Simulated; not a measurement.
This script for an equation of state with a fit of ZrRh₃, space group Pm-3m with the Python package of the program (0.2.0) holds a mistake.

Script `eos.py`:
```python
'''Equation of state of ZrRh3.'''

import dft as az
import numpy as np
from scipy.optimize import curve_fit

VECTORS = np.array([
    [3.927, 0.0, 0.0],
    [0.0, 3.927, 0.0],
    [0.0, 0.0, 3.927],
])
SITES = [
    ('Zr', [0.0, 0.0, 0.0]),
    ('Rh', [0.0, 0.5, 0.5]),
    ('Rh', [0.5, 0.0, 0.5]),
    ('Rh', [0.5, 0.5, 0.0]),
]


def on_lattice(cell):
    crystal = az.Crystal(lattice=az.Lattice.of(cell))
    for symbol, position in SITES:
        crystal = crystal.atom(symbol, position)
    return crystal

def vinet(v, e0, v0, b0, b1):
    eta = (v / v0) ** (1 / 3)
    return e0 + 2 * b0 * v0 / (b1 - 1) ** 2 * (2 - (5 + 3 * b1 * (eta - 1) - 3 * eta) * np.exp(-1.5 * (b1 - 1) * (eta - 1)))


def main() -> None:
    # uniform scaling of the cell
    volumes, energies = [], []
    for scale in np.linspace(0.88, 1.12, 7):
        cell = VECTORS * scale ** (1 / 3)
        job = (
            on_lattice(cell).calculation()
            .functional(az.Functional.R2SCAN, dispersion='d4')
            .basis(650)
            .occupations('fixed')
            .scf(max_iterations=55)
            .kpoints(6, 6, 6)
        )
        data = job.run().report
        volumes.append(abs(np.linalg.det(cell)) / len(SITES))
        energies.append(data['free_energy_ev'] / len(SITES))
        print(f'V = {volumes[-1]:8.4f} A^3/atom  F = {energies[-1]:.5f} eV/atom')

    guess = (min(energies), volumes[int(np.argmin(energies))], 0.5, 4.5)
    (e0, v0, b0, b1), _ = curve_fit(vinet, np.array(volumes), np.array(energies), p0=guess, maxfev=20000)
    print(f'Vinet fit: V0 = {v0:.4f} A^3/atom, B0 = {160.21766 * b0:.1f} GPa, B1 = {b1:.2f}')
    print('largest residual', round(1000 * float(np.abs(vinet(np.array(volumes), e0, v0, b0, b1) - energies).max()), 3), 'meV/atom')


if __name__ == '__main__':
    main()
```

Output of `python eos.py`:
```text
Traceback (most recent call last):
  File "eos.py", line 56, in <module>
    main()
    ~~~~^^
  File "eos.py", line 44, in main
    data = job.run().report
           ~~~~~~~^^
  ...
dft.RefusalError: inconsistent input (scf.occupations.method, magnetization): a σ = 0 step fill (method: fixed, or a smearing width below the step floor) cannot realise an odd electron count (63) without a locked total moment — the per-k integer fill puts the same N_el/2 bands in each spin channel; set magnetization.spin_polarized: true with magnetization.spin_locking.lock_magnetization: hard and an odd magnetization.initial_magnetization (the unpaired electron then fills one channel), or use a smearing method with a finite width, such as fermi_dirac
```
(Library frames cut from the traceback.)

What is wrong, and how is it mended?

The fault: fixed occupations with an odd electron count and no spin, which leaves one band half filled. Mended:

```diff
--- before
+++ after
@@ -39,3 +39,3 @@
             .basis(650)
-            .occupations('fixed')
+            .occupations('cold', width=100 * az.meV)
             .scf(max_iterations=55)
```

The mended script runs so:

`python eos.py` gives:
```text
V =  13.3231 A^3/atom  F = -5860.98671 eV/atom
V =  13.9287 A^3/atom  F = -5861.09701 eV/atom
V =  14.5343 A^3/atom  F = -5861.15273 eV/atom
V =  15.1399 A^3/atom  F = -5861.16505 eV/atom
V =  15.7455 A^3/atom  F = -5861.14283 eV/atom
V =  16.3511 A^3/atom  F = -5861.09313 eV/atom
V =  16.9567 A^3/atom  F = -5861.02172 eV/atom
Vinet fit: V0 = 15.0317 A^3/atom, B0 = 235.6 GPa, B1 = 4.68
largest residual 0.028 meV/atom
```

Absolute energies stand on the zero of these potentials, so only differences at equal settings mean something. Dispersion corrections can be off by several per cent in the lattices of metals, and by several GPa in the pressure at a fixed cell. For a metal this k-point mesh is coarse: on a finer one energies can move by several to tens of meV an atom and pressures by half a GPa or more, differences at one mesh by less. The structure is a deposited one; some such entries were measured under pressure or heat, so a shift against it needn't be the functional's error alone. The whole script took 48 s on 1 thread of Arm Neoverse V2, with other jobs on the host, peak memory 0.65 GiB.

(Lines on the test bed's own set-up are left out of the output.)
